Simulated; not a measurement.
# CHClGa (sextet): correlated methods under varied settings

Aim: run CHClGa (sextet) at one geometry under a spread of methods and options, and see what each costs and gives.

Method: the settings change from run to run; program: unnamed code, Gaussian basis.

23 further runs of the same task are left out: 13 that didn't finish, 10 set aside as unsound or not needed.

### Step 1. What is computed

The geometry is a PBE0/def2-TZVP stationary point (not a proven minimum) of the parent state, kept for this charge and spin. No spin-orbit coupling is included. The filled d shell of Ga may be among the frozen orbitals whatever the setting's name suggests; the logs give the count.

4 atoms, charge 0, spin multiplicity 6.

Atoms are counted from 1 here; the program's logs count them from 0.

Bond lengths: C1–Ga2 1.937 Å, C1–H4 1.088 Å, Ga2–Cl3 2.176 Å. Angles: Ga2–C1–H4 151.5°, C1–Ga2–Cl3 118.1°.

### Step 2. CCSD/def2-SVP

in.yaml reads:

```yaml
crystal:
  periodic: [false, false, false]
  atoms:
    - {symbol: C, position_ang: [0.000000, -0.932795, 1.886850]}
    - {symbol: Ga, position_ang: [0.000000, 0.371055, 0.454194]}
    - {symbol: Cl, position_ang: [0.000000, -0.357987, -1.596247]}
    - {symbol: H, position_ang: [0.000000, -1.960282, 2.243752]}
basis:
  gaussian: {orbitals: def2-SVP}
magnetization: {spin_polarized: false, initial_magnetization: 5}
hamiltonian: {xc: {name: r2SCAN}}
correlation: {method: ccsd, electrons: outside_noble_gas}
accuracy: high
```

Launch:

```console
$ dft run in.yaml --threads 1 --pin off --events-out ev --progress --plain --max-ram 2393MiB
```

Standard output:

```text
Functional definition: r2SCAN
  name "r2SCAN"
  cite "Furness, Kaplan, Ning, Perdew & Sun, J. Phys. Chem. Lett. 11, 8208 (2020) doi:10.1021/acs.jpclett.0c02405"
  cite "Furness, Kaplan, Ning, Perdew & Sun, J. Phys. Chem. Lett. 11, 9248 (2020) doi:10.1021/acs.jpclett.0c03077"
  parent r2scan
  parameter k0 = 0.174
  parameter k1 = 0.065
  parameter a1 = 4.9479
  exchange = r2scan_x(k0 = k0, k1 = k1, a1 = a1)
  correlation = r2scan_c
1300 factors; integrals over basis functions are off by at most 4.0e-9 eV
mean field evaluation 1: about -65927.2767 eV, gradient 3.2e1 eV
mean field evaluation 2: about -65927.2719 eV, gradient 3.2e1 eV
mean field evaluation 4: about -65930.3862 eV, gradient 1.5e1 eV
mean field evaluation 8: about -65929.4488 eV, gradient 1.8e1 eV
mean field evaluation 16: about -65931.6339 eV, gradient 9.1e-3 eV
mean field evaluation 32: about -65931.3623 eV, gradient 3.6e-6 eV
mean field evaluation 64: about -65931.5448 eV, gradient 6.8e-1 eV
mean field evaluation 96: about -65931.3571 eV, gradient 6.2e-1 eV
mean field evaluation 128: about -65916.6673 eV, gradient 2.3e1 eV
mean field evaluation 160: about -65931.6339 eV, gradient 2.5e-8 eV
mean field -65931.63389846 eV, -2422.9428557017 hartree, gradient 2.5e-8 eV, S^2 8.750000; 12 other end points of the search recorded, 0 dependent functions left out
mean field evaluation 192: about -65865.6956 eV, gradient 4.1e-4 eV
mean field evaluation 224: about -65865.6189 eV, gradient 5.6e-2 eV
mean field evaluation 256: about -65864.5549 eV, gradient 1.4e0 eV
20 core orbitals not correlated: weight in the atoms' cores, before any rotation towards them, 0.891 or more for the frozen orbitals, at most 0.114 for the correlated occupied ones
reference -65863.96787733 eV, -2420.4561752911 hartree; 10, 5 occupied and 39, 44 virtual orbitals, 1300 factors
second order -7.08768828 eV of doubles, -0.51550810 eV of singles
cycle   1  -7.87118187 eV  change    -1.1e0 eV  update   7.3e-2
cycle   2  -8.27010585 eV  change   -4.0e-1 eV  update   3.7e-2
cycle   3  -8.33260186 eV  change   -6.2e-2 eV  update   2.3e-2
cycle   4  -8.35496305 eV  change   -2.2e-2 eV  update   1.7e-2
cycle   5  -8.38199499 eV  change   -2.7e-2 eV  update   1.4e-2
cycle   6  -8.40422096 eV  change   -2.2e-2 eV  update   1.1e-2
cycle   7  -8.42442066 eV  change   -2.0e-2 eV  update   8.0e-3
cycle   8  -8.43331491 eV  change   -8.9e-3 eV  update   6.0e-3
cycle   9  -8.45317917 eV  change   -2.0e-2 eV  update   4.0e-3
cycle  10  -8.44592969 eV  change    7.2e-3 eV  update   2.0e-3
cycle  11  -8.45407021 eV  change   -8.1e-3 eV  update   1.0e-3
cycle  12  -8.45247808 eV  change    1.6e-3 eV  update   4.9e-4
cycle  13  -8.45248395 eV  change   -5.9e-6 eV  update   1.5e-4
cycle  14  -8.45252898 eV  change   -4.5e-5 eV  update   6.8e-5
cycle  15  -8.45251004 eV  change    1.9e-5 eV  update   3.4e-5
cycle  16  -8.45251417 eV  change   -4.1e-6 eV  update   1.8e-5
cycle  17  -8.45251560 eV  change   -1.4e-6 eV  update   1.0e-5
cycle  18  -8.45251286 eV  change    2.7e-6 eV  update   5.7e-6
cycle  19  -8.45250947 eV  change    3.4e-6 eV  update   3.2e-6
cycle  20  -8.45250823 eV  change    1.2e-6 eV  update   1.9e-6
cycle  21  -8.45250818 eV  change    5.1e-8 eV  update   1.3e-6
cycle  22  -8.45250719 eV  change    9.9e-7 eV  update   9.0e-7
cycle  23  -8.45250639 eV  change    8.0e-7 eV  update   5.5e-7
cycle  24  -8.45250570 eV  change    6.9e-7 eV  update   3.6e-7
cycle  25  -8.45250527 eV  change    4.4e-7 eV  update   2.5e-7
cycle  26  -8.45250501 eV  change    2.6e-7 eV  update   1.6e-7
cycle  27  -8.45250481 eV  change    2.0e-7 eV  update   1.0e-7
cycle  28  -8.45250469 eV  change    1.1e-7 eV  update   6.4e-8
cycle  29  -8.45250462 eV  change    7.9e-8 eV  update   4.2e-8
cycle  30  -8.45250455 eV  change    6.7e-8 eV  update   8.4e-8
cycle  31  -8.45250449 eV  change    6.1e-8 eV  update   3.5e-8
cycle  32  -8.45250445 eV  change    3.4e-8 eV  update   1.4e-8
cycle  33  -8.45250445 eV  change    3.6e-9 eV  update   6.3e-9
cycle  34  -8.45250445 eV  change    4.0e-9 eV  update   2.8e-9
cycle  35  -8.45250445 eV  change   4.4e-10 eV  update   1.4e-9
cycle  36  -8.45250444 eV  change    1.0e-9 eV  update  7.9e-10
WARN: these amplitudes may be one of several solutions (largest doubles amplitude 0.04, level shift 3.95 eV)
Total energy: -65872.42038178 eV, -2420.7667991002 hartree
```

Run time: 99 s. Hardware: 1 thread of Arm Neoverse V2, shared host; peak memory 0.43 GiB.

From the report: correlation -8.4525 eV; T1 0.087; largest double amplitude 0.04. The orbitals are Kohn-Sham ones, so correlation energy and T1 don't compare with those on Hartree-Fock orbitals. The report flags that the cluster equations may have other roots.

### Step 3. HF/STO-3G

Changes to in.yaml since step 2:

```diff
@@ -8,6 +8,5 @@
 basis:
-  gaussian: {orbitals: def2-SVP}
+  gaussian: {orbitals: STO-3G}
 magnetization: {spin_polarized: false, initial_magnetization: 5}
-hamiltonian: {xc: {name: r2SCAN}}
-correlation: {method: ccsd, electrons: outside_noble_gas}
-accuracy: high
+hamiltonian: {xc: hf}
+output: {orbitals: {seedname: orbitals}}
```

Same command.

Standard output:

```text
Functional definition: HF
  name "HF"
  cite "Fock, Z. Phys. 61, 126 (1930) doi:10.1007/BF01340294"
  parent pbe
  exchange = exact_x
  correlation = 0
352 factors; integrals over basis functions are off by at most 3.3e-5 eV
mean field evaluation 1: about -65109.3515 eV, gradient 6.1e1 eV
mean field evaluation 2: about -65109.3938 eV, gradient 6.1e1 eV
mean field evaluation 4: about -65125.2861 eV, gradient 2.0e1 eV
mean field evaluation 8: about -65128.7695 eV, gradient 3.4e0 eV
mean field evaluation 16: about -65128.9478 eV, gradient 3.7e-1 eV
mean field evaluation 32: about -65068.3409 eV, gradient 1.1e2 eV
mean field evaluation 64: about -65128.8931 eV, gradient 4.0e-1 eV
mean field evaluation 96: about -65128.6790 eV, gradient 2.5e0 eV
mean field evaluation 128: about -65128.8008 eV, gradient 6.5e-1 eV
mean field evaluation 160: about -65121.4314 eV, gradient 7.5e0 eV
mean field evaluation 192: about -65128.5689 eV, gradient 3.8e0 eV
mean field evaluation 224: about -65118.6267 eV, gradient 1.9e1 eV
mean field evaluation 256: about -65127.2951 eV, gradient 9.0e0 eV
mean field evaluation 288: about -65115.0111 eV, gradient 2.5e1 eV
mean field -65128.95265778 eV, -2393.4448641838 hartree, gradient 2.5e-6 eV, S^2 8.750000; 3 other end points of the search recorded, 0 dependent functions left out
reference -65128.95265778 eV, -2393.4448641838 hartree; 30, 25 occupied and 3, 8 virtual orbitals, 352 factors
Total energy: -65128.95265778 eV, -2393.4448641838 hartree
```

Wall time 1.6 s (1 thread of Arm Neoverse V2, shared host).

### Step 4. CCSD on UHF/cc-pVDZ

Changes to in.yaml since step 3:

```diff
@@ -8,5 +8,5 @@
 basis:
-  gaussian: {orbitals: STO-3G}
-magnetization: {spin_polarized: false, initial_magnetization: 5}
-hamiltonian: {xc: hf}
-output: {orbitals: {seedname: orbitals}}
+  gaussian: {orbitals: cc-pVDZ}
+magnetization: {spin_polarized: true, initial_magnetization: 5}
+correlation: {method: ccsd, electrons: valence}
+accuracy: high
```

The command is unchanged.

Standard output:

```text
Functional definition: HF
  name "HF"
  cite "Fock, Z. Phys. 61, 126 (1930) doi:10.1007/BF01340294"
  parent pbe
  exchange = exact_x
  correlation = 0
1363 factors; integrals over basis functions are off by at most 4.4e-9 eV
mean field evaluation 1: about -65873.7357 eV, gradient 1.5e1 eV
mean field evaluation 2: about -65873.7487 eV, gradient 1.5e1 eV
mean field evaluation 4: about -65876.2824 eV, gradient 2.6e0 eV
mean field evaluation 8: about -65876.4237 eV, gradient 2.4e-1 eV
mean field evaluation 16: about -65876.4372 eV, gradient 6.3e-1 eV
mean field evaluation 32: about -65876.5097 eV, gradient 4.3e-8 eV
mean field evaluation 64: about -65872.2182 eV, gradient 1.9e1 eV
mean field evaluation 96: about -65874.0663 eV, gradient 5.2e-7 eV
mean field evaluation 128: about -65876.3537 eV, gradient 2.1e0 eV
mean field evaluation 160: about -65876.5096 eV, gradient 1.3e-1 eV
mean field evaluation 192: about -65875.3727 eV, gradient 3.2e0 eV
mean field evaluation 224: about -65875.7185 eV, gradient 2.5e-1 eV
mean field evaluation 256: about -65875.7181 eV, gradient 2.4e-1 eV
mean field evaluation 288: about -65872.6188 eV, gradient 1.1e0 eV
mean field evaluation 320: about -65874.0664 eV, gradient 6.1e-2 eV
mean field evaluation 352: about -65873.2245 eV, gradient 2.9e-1 eV
mean field evaluation 384: about -65876.5096 eV, gradient 4.9e-2 eV
mean field evaluation 416: about -65873.9548 eV, gradient 6.2e-1 eV
mean field evaluation 448: about -65872.5427 eV, gradient 4.3e0 eV
mean field evaluation 480: about -65873.9558 eV, gradient 2.9e-2 eV
mean field evaluation 512: about -65872.8690 eV, gradient 4.3e-1 eV
mean field evaluation 544: about -65875.7116 eV, gradient 2.3e-1 eV
mean field evaluation 576: about -65875.7022 eV, gradient 1.8e-1 eV
mean field evaluation 608: about -65875.7020 eV, gradient 1.8e-1 eV
mean field evaluation 640: about -65875.2972 eV, gradient 1.1e0 eV
mean field evaluation 672: about -65874.0652 eV, gradient 6.5e-2 eV
mean field evaluation 704: about -65873.2268 eV, gradient 2.3e-1 eV
mean field evaluation 736: about -65876.4794 eV, gradient 1.5e0 eV
mean field evaluation 768: about -65875.7083 eV, gradient 1.4e-1 eV
mean field -65876.50970496 eV, -2420.9170789551 hartree, gradient 1.3e-8 eV, S^2 8.780766; 17 other end points of the search recorded, 0 dependent functions left out
determinant -65876.50970496 eV, -2420.9170789551 hartree, with singles and doubles -65884.27049728 eV, -2421.2022828125 hartree
determinant -65876.43279582 eV, -2420.9142525964 hartree, with singles and doubles -65884.21694636 eV, -2421.2003148524 hartree
determinant -65875.41091697 eV, -2420.8766992412 hartree, with singles and doubles -65883.54763019 eV, -2421.1757179370 hartree
determinant -65874.06627630 eV, -2420.8272846083 hartree, with singles and doubles -65882.13470148 eV, -2421.1237937644 hartree
determinant -65873.95594091 eV, -2420.8232298573 hartree, with singles and doubles -65882.03495214 eV, -2421.1201280439 hartree
determinant -65873.22092571 eV, -2420.7962185470 hartree, with singles and doubles -65881.29724195 eV, -2421.0930176946 hartree
determinant -65876.50970496 eV, -2420.9170789551 hartree, with singles and doubles -65884.27086051 eV, -2421.2022961611 hartree
determinant -65876.43279582 eV, -2420.9142525964 hartree, with singles and doubles -65884.22592310 eV, -2421.2006447418 hartree
15 core orbitals not correlated: weight in the atoms' cores, before any rotation towards them, 1.000 or more for the frozen orbitals, at most 0.000 for the correlated occupied ones
reference -65876.50970496 eV, -2420.9170789551 hartree; 15, 10 occupied and 34, 39 virtual orbitals, 1363 factors
second order -6.66454722 eV of doubles, -0.00000000 eV of singles
cycle   1  -7.76114830 eV  change    7.3e-6 eV  update   3.7e-6
cycle   2  -7.76114182 eV  change    6.5e-6 eV  update   2.6e-6
cycle   3  -7.76114083 eV  change    9.9e-7 eV  update   1.2e-6
cycle   4  -7.76114270 eV  change   -1.9e-6 eV  update   5.2e-7
cycle   5  -7.76114278 eV  change   -8.0e-8 eV  update   1.9e-7
cycle   6  -7.76114267 eV  change    1.0e-7 eV  update   9.6e-8
cycle   7  -7.76114273 eV  change   -6.1e-8 eV  update   4.3e-8
cycle   8  -7.76114274 eV  change   -6.3e-9 eV  update   2.3e-8
cycle   9  -7.76114278 eV  change   -3.9e-8 eV  update   6.4e-8
cycle  10  -7.76114279 eV  change   -1.5e-8 eV  update   1.9e-8
cycle  11  -7.76114280 eV  change   -3.0e-9 eV  update   5.6e-9
cycle  12  -7.76114280 eV  change   1.7e-10 eV  update   2.5e-9
Total energy: -65884.27084775 eV, -2421.2022956922 hartree
```

Run time: 78 s. Hardware: 1 thread of Arm Neoverse V2, shared host; peak memory 0.32 GiB.

From the report: ⟨S²⟩ of the determinant 8.781 (pure sextet: 8.75); correlation -7.7611 eV; T1 0.010; largest double amplitude 0.04.

### Step 5. HF/cc-pVDZ

Changes to in.yaml since step 4:

```diff
@@ -10,3 +10,3 @@
 magnetization: {spin_polarized: true, initial_magnetization: 5}
-correlation: {method: ccsd, electrons: valence}
-accuracy: high
+hamiltonian: {xc: hf}
+output: {forces: true, orbitals: {seedname: orbitals}}
```

Launched as before.

Standard output:

```text
Functional definition: HF
  name "HF"
  cite "Fock, Z. Phys. 61, 126 (1930) doi:10.1007/BF01340294"
  parent pbe
  exchange = exact_x
  correlation = 0
695 factors; integrals over basis functions are off by at most 6.3e-4 eV
mean field evaluation 1: about -65873.6999 eV, gradient 1.5e1 eV
mean field evaluation 2: about -65873.7514 eV, gradient 1.5e1 eV
mean field evaluation 4: about -65876.2802 eV, gradient 2.6e0 eV
mean field evaluation 8: about -65876.4187 eV, gradient 4.1e-1 eV
mean field evaluation 16: about -65876.4325 eV, gradient 1.5e-5 eV
mean field evaluation 32: about -65876.5094 eV, gradient 2.1e-3 eV
mean field evaluation 64: about -65875.2700 eV, gradient 1.3e1 eV
mean field evaluation 96: about -65876.4230 eV, gradient 2.2e-1 eV
mean field evaluation 128: about -65875.3977 eV, gradient 2.3e-1 eV
mean field evaluation 160: about -65876.4325 eV, gradient 7.4e-5 eV
mean field evaluation 192: about -65876.4202 eV, gradient 7.2e-1 eV
mean field -65876.50937326 eV, -2420.9170667654 hartree, gradient 7.9e-8 eV, S^2 8.780766; 6 other end points of the search recorded, 0 dependent functions left out
the calculation of the forces begins
reference -65876.50937326 eV, -2420.9170667654 hartree; 30, 25 occupied and 34, 39 virtual orbitals, 695 factors
Total energy: -65876.50937326 eV, -2420.9170667654 hartree
Atom 0 at     0.000000    -0.932795     1.886850 Å, force    -0.000000    -1.143601     0.692454 eV/Å
Atom 1 at     0.000000     0.371055     0.454194 Å, force     0.000000     2.723163     3.450220 eV/Å
Atom 2 at     0.000000    -0.357987    -1.596247 Å, force     0.000000    -1.693562    -4.192075 eV/Å
Atom 3 at     0.000000    -1.960282     2.243752 Å, force    -0.000000     0.114000     0.049401 eV/Å
Dipole moment:     0.000000    -0.307741    -0.757330 e Å
```

It took 7 s on 1 thread of Arm Neoverse V2, shared host.

From the report: ⟨S²⟩ of the determinant 8.781 (pure sextet: 8.75).

(Continued in part 2 of 2.)
